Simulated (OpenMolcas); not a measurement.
# Pd⁵⁺ among point charges: CASSCF and CASPT2 levels and susceptibility

Aim: the splitting of the states of Pd⁵⁺ in the field of 6 point charges, its lowest levels with spin-orbit coupling and its magnetic susceptibility.

Method: state-averaged CASSCF and CASPT2, spin-orbit coupling by RASSI with atomic mean-field integrals. Code: OpenMolcas 26.06.

## Step 1: What is computed

| Property | Result |
| --- | --- |
| Species | Pd⁵⁺ (palladium, Z = 46, 41 electrons) |
| Basis | ANO-RCC-VTZP [7s6p4d2f1g], 68 functions |
| Scalar Hamiltonian | DKH2, point nucleus |
| Inactive shells | 1s 2s 2p 3s 3p 3d 4s 4p |
| Active space | 5 electrons in 5 orbitals (4d) |
| Some configurations of this space | 4d⁵ |
| Orbitals | optimised for each spin and parity, averaged over all roots |

Outer shells as boxes (Hund's rule):

4d5
```
4d [↑ ][↑ ][↑ ][↑ ][↑ ]
```

The ion sits among 6 point charges of -1 e arranged as a tetragonal octahedron (D4h), 1.75 Å from the ion, with the axial distance 1.522 Å.

Each step is its own input file, run in one work folder so that later steps find the files of earlier ones. Labels, J, g values, rates, χT and fits are worked out afterwards by a script from the matrices that RASSI stores. The input lists half of the charges; inversion (Group=XYZ) makes the rest.

## Step 2: One- and two-electron integrals

File a.inp:

```
&GATEWAY
Coord
1

Pd 0.0 0.0 0.0
Basis=ANO-RCC-VTZP
Group=XYZ
NoMove
AngMom=0.0 0.0 0.0
AMFI
XField
3 Angstrom 0
1.750000 0.000000 0.000000 -1.000000
0.000000 1.750000 0.000000 -1.000000
0.000000 0.000000 1.522500 -1.000000
&SEWARD
```

Command:

```console
OMP_NUM_THREADS=1 MOLCAS_MEM=1689 MOLCAS_PROJECT=a pymolcas a.inp > a.log
```

Standard output:

```text
Basis set label: PD.ANO-RCC...7S6P4D2F1G.

      Electronic valence basis set:
      ------------------
      Associated Effective Charge  46.000000 au
      Associated Actual Charge     46.000000 au
      Nuclear Model: Point charge

      Shell  nPrim  nBasis  Cartesian Spherical Contaminant
         s      21       7        X
         p      18       6        X
         d      13       4                 X
         f       6       2                 X
         g       4       1                 X
                  Relativistic Douglas-Kroll-Hess integrals:
                    - DKH order of Hamiltonian: 2
                    - DKH order of Properties : 0
                  Atomic mean-field integrals
```

## Step 3: Reference wave functions, sextets of even parity, 1 root

File a.inp:

```
&RASSCF
FileOrb=start.orb
Symmetry=1
Spin=6
nActEl=5 0 0
Inactive=9 9
Ras2=5 0
CIRoot=1 1 1
SDav=1
CIMx=300
Iter=120 100
PrWF=0.3
OrbListing=Nothing
MaxOrb=0
>>> COPY $Project.JobIph JOB001
```

Command:

```console
OMP_NUM_THREADS=1 MOLCAS_MEM=1689 MOLCAS_PROJECT=a pymolcas a.inp > a.log
```

start.orb holds the contracted functions of the basis, ordered by shell, or the orbitals of the step before.

Standard output, shortened:

```text
[...]
      Number of active orbitals                  5
[...]
      Spin quantum number                      2.5
[...]
      Active orbitals                            5   0
[...]
      Number of CSFs                             1
      Number of root(s) required                 1
[...]
      Convergence after  8 iterations
[...]
      Natural orbitals and occupation numbers for root  1
      sym 1:   1.000000   1.000000   1.000000   1.000000   1.000000
::    RASSCF root number  1 Total energy:  -5045.46802581
```

## Step 4: Reference wave functions, quartets of even parity, 24 roots

File a.inp:

```
&RASSCF
FileOrb=start.orb
Symmetry=1
Spin=4
nActEl=5 0 0
Inactive=9 9
Ras2=5 0
CIRoot=24 24 1
SDav=24
CIMx=300
Iter=120 100
PrWF=0.3
OrbListing=Nothing
MaxOrb=0
>>> COPY $Project.JobIph JOB002
```

Command:

```console
OMP_NUM_THREADS=1 MOLCAS_MEM=1689 MOLCAS_PROJECT=a pymolcas a.inp > a.log
```

Standard output, shortened:

```text
[...]
      Number of active orbitals                  5
[...]
      Spin quantum number                      1.5
[...]
      Active orbitals                            5   0
[...]
      Number of CSFs                            24
      Number of root(s) required                24
[...]
      Convergence after  7 iterations
[...]
      Natural orbitals and occupation numbers for root  1
      sym 1:   0.967870   1.030336   0.131758   1.865833   1.004202
      Natural orbitals and occupation numbers for root  2
      sym 1:   1.004202   1.865833   0.967870   1.030336   0.131758
      Natural orbitals and occupation numbers for root  3
      sym 1:   1.568392   1.000000   0.431608   1.000000   1.000000
::    RASSCF root number  1 Total energy:  -5045.33885289
::    RASSCF root number  2 Total energy:  -5045.33885289
::    RASSCF root number  3 Total energy:  -5045.33220093
[...]
::    RASSCF root number 21 Total energy:  -5045.21230342
::    RASSCF root number 22 Total energy:  -5045.21230342
::    RASSCF root number 23 Total energy:  -5045.20917338
::    RASSCF root number 24 Total energy:  -5045.19453391
```

## Step 5: Reference wave functions, doublets of even parity, 75 roots

File a.inp:

```
&RASSCF
FileOrb=start.orb
Symmetry=1
Spin=2
nActEl=5 0 0
Inactive=9 9
Ras2=5 0
CIRoot=75 75 1
SDav=75
CIMx=300
Iter=120 100
PrWF=0.3
OrbListing=Nothing
MaxOrb=0
>>> COPY $Project.JobIph JOB003
```

Standard output, shortened:

```text
[...]
      Number of active orbitals                  5
[...]
      Spin quantum number                      0.5
[...]
      Active orbitals                            5   0
[...]
      Number of CSFs                            75
      Number of root(s) required                75
[...]
      Convergence after  7 iterations
[...]
      Natural orbitals and occupation numbers for root  1
      sym 1:   1.704924   1.117442   0.125938   1.751294   0.300402
      Natural orbitals and occupation numbers for root  2
      sym 1:   1.704924   1.751294   0.300402   1.117442   0.125938
      Natural orbitals and occupation numbers for root  3
      sym 1:   1.155224   1.637422   0.414693   1.637422   0.155238
::    RASSCF root number  1 Total energy:  -5045.28123766
::    RASSCF root number  2 Total energy:  -5045.28123766
::    RASSCF root number  3 Total energy:  -5045.27642344
[...]
::    RASSCF root number 27 Total energy:  -5045.21275294
::    RASSCF root number 28 Total energy:  -5045.20360240
::    RASSCF root number 29 Total energy:  -5045.20360240
::    RASSCF root number 30 Total energy:  -5045.20308234
```

## Step 6: State interaction with spin-orbit coupling

File a.inp:

```
&RASSI
NrOfJobIphs=3 1 24 75
1
1 2 3 4 5 6 7 8 9 10 11 12 13 14 15 16 17 18 19 20 21 22 23 24
1 2 3 4 5 6 7 8 9 10 11 12 13 14 15 16 17 18 19 20 21 22 23 24 25 26 27
28 29 30 31 32 33 34 35 36 37 38 39 40 41 42 43 44 45 46 47 48 49 50 51
52 53 54 55 56 57 58 59 60 61 62 63 64 65 66 67 68 69 70 71 72 73 74 75
IphNames
JOB001
JOB002
JOB003
EJob
SpinOrbit
DIPRint=1.0
SOCoupling=1000.0
Subsets=2
Property=9
'ANGMOM' 1 'ANGMOM' 2 'ANGMOM' 3 'MLTPL  1' 1 'MLTPL  1' 2 'MLTPL  1' 3
'AMFI' 1 'AMFI' 2 'AMFI' 3
SOProperty=3
'ANGMOM' 1 'ANGMOM' 2 'ANGMOM' 3
```

Command:

```console
OMP_NUM_THREADS=1 MOLCAS_MEM=1689 MOLCAS_PROJECT=a pymolcas a.inp > a.log
```

Standard output, shortened:

```text
SPIN-FREE ENERGIES:
  (Shifted by EMIN (a.u.) =      -5045.4680258111)
 SF State       Relative EMIN(au)   Rel lowest level(eV)    D:o, cm**(-1)      L_eff
     1             0.0000000000        0.0000000000              0.0000         0.0
     2             0.1291729193        3.5149742007          28350.1789         3.4
     3             0.1291729193        3.5149742007          28350.1789         3.4
     4             0.1358248764        3.6959831742          29810.1147         3.7
     5             0.1393229251        3.7911699272          30577.8476         3.5
     6             0.1456605779        3.9636262464          31968.8016         3.9
     7             0.1474764456        4.0130385239          32367.3385         4.0
     8             0.1474764456        4.0130385239          32367.3385         4.0
     9             0.1499120069        4.0793135238          32901.8825         4.0
    10             0.1506986444        4.1007190192          33074.5294         4.0
[...]
Eigenvalues of complex Hamiltonian:
   -----------------------------------
  (Shifted by EMIN (a.u.) =      -5045.4680258111)
 SO State       Relative EMIN(au)   Rel lowest level(eV)    D:o, cm**(-1)     J-value
     1            -0.0024424101        0.0000000000              0.0000         1.2
     2            -0.0024424101        0.0000000000              0.0000         1.2
     3            -0.0023876739        0.0014894480             12.0132         2.1
     4            -0.0023876739        0.0014894480             12.0132         2.1
     5            -0.0023560691        0.0023494591             18.9497         2.5
     6            -0.0023560691        0.0023494591             18.9497         2.5
     7             0.1231648210        3.4179468797          27567.6007         3.3
     8             0.1231648210        3.4179468797          27567.6007         3.3
     9             0.1233818173        3.4238516494          27615.2259         3.5
    10             0.1233818173        3.4238516494          27615.2259         3.5
    11             0.1263983363        3.5059353132          28277.2753         3.6
[...]
```

These steps: 30 s of run time, 1 thread of Arm Neoverse V1, shared host.

States without spin-orbit coupling:

```
state  degeneracy  E (cm-1)  free-ion L (%)
  6A1           1         0         S (100)
   4E           2     28350          G (69)
  4B2           1     29810          G (79)
  4A2           1     30578          G (77)
  4B1           1     31969          G (95)
   4E           2     32367          G (98)
  4A1           1     32902         G (100)
  4A1           1     33075         G (100)
  4B2           1     37735          D (77)
   4E           2     38669          D (67)
  4B1           1     39217          D (91)
  4A2           1     40683          P (78)
  4A1           1     40725         D (100)
   2E           2     40995          I (57)
  2B2           1     42052          I (63)
   4E           2     43169          P (55)
   2E           2     43878          I (74)
  2B1           1     43949          I (78)
   2E           2     44773          I (79)
  2A2           1     44893          I (84)
  2A1           1     45387          I (82)
  2B2           1     46140          I (88)
  2B1           1     46453          I (92)
  2A1           1     46853          I (98)
```

With spin-orbit coupling:

```csv
E (cm-1),Degeneracy,Label,2S+1,g
0.0,2,E3/2,6,0.08 0.08 9.98
12.0,2,E3/2,6,0.08 0.08 5.99
18.9,2,E1/2,6,2.00 5.99 5.99
27568,2,E3/2,4,0.91 3.56 3.56
27615,2,E3/2,4,2.65 4.00 4.00
28277,2,E1/2,4,0.06 1.17 1.17
29002,2,E1/2,4,1.08 1.08 3.97
29423,2,E3/2,4,1.40 1.40 2.11
29428,2,E1/2,4,0.07 0.07 7.92
30288,2,E3/2,4,0.63 0.63 3.84
30543,2,E1/2,4,1.51 3.82 3.82
31666,2,E3/2,4,1.22 2.44 2.44
32109,2,E1/2,4,0.05 0.05 3.45
32336,2,E3/2,4,0.07 0.67 0.67
32400,2,E1/2,4,1.03 1.03 10.90
32474,2,E3/2,4,0.19 0.19 1.82
32487,2,E1/2,4,1.07 1.07 6.88
32771,2,E3/2,4,0.29 0.29 5.18
32850,2,E1/2,4,1.95 3.42 3.42
33105,2,E3/2,4,0.29 0.29 5.20
33148,2,E1/2,4,1.91 4.35 4.35
36209,2,E3/2,4,2.16 2.16 5.82
37026,2,E3/2,4,1.58 1.77 1.77
37508,2,E1/2,4,0.03 0.03 4.70
```

The table of states holds 24 of 76 computed; the rest, higher up, is left out. Principal g values are given for doublets only; a zero marks a field direction without first-order Zeeman splitting.

Powder χT (cm³ K/mol): 3.40 at 2 K, 3.78 at 5 K, 4.10 at 10 K, 4.28 at 20 K, 4.35 at 50 K, 4.36 at 100 K, 4.36 at 150 K, 4.36 at 200 K, 4.36 at 250 K, 4.36 at 300 K.

(Continued in part 2 of 2.)
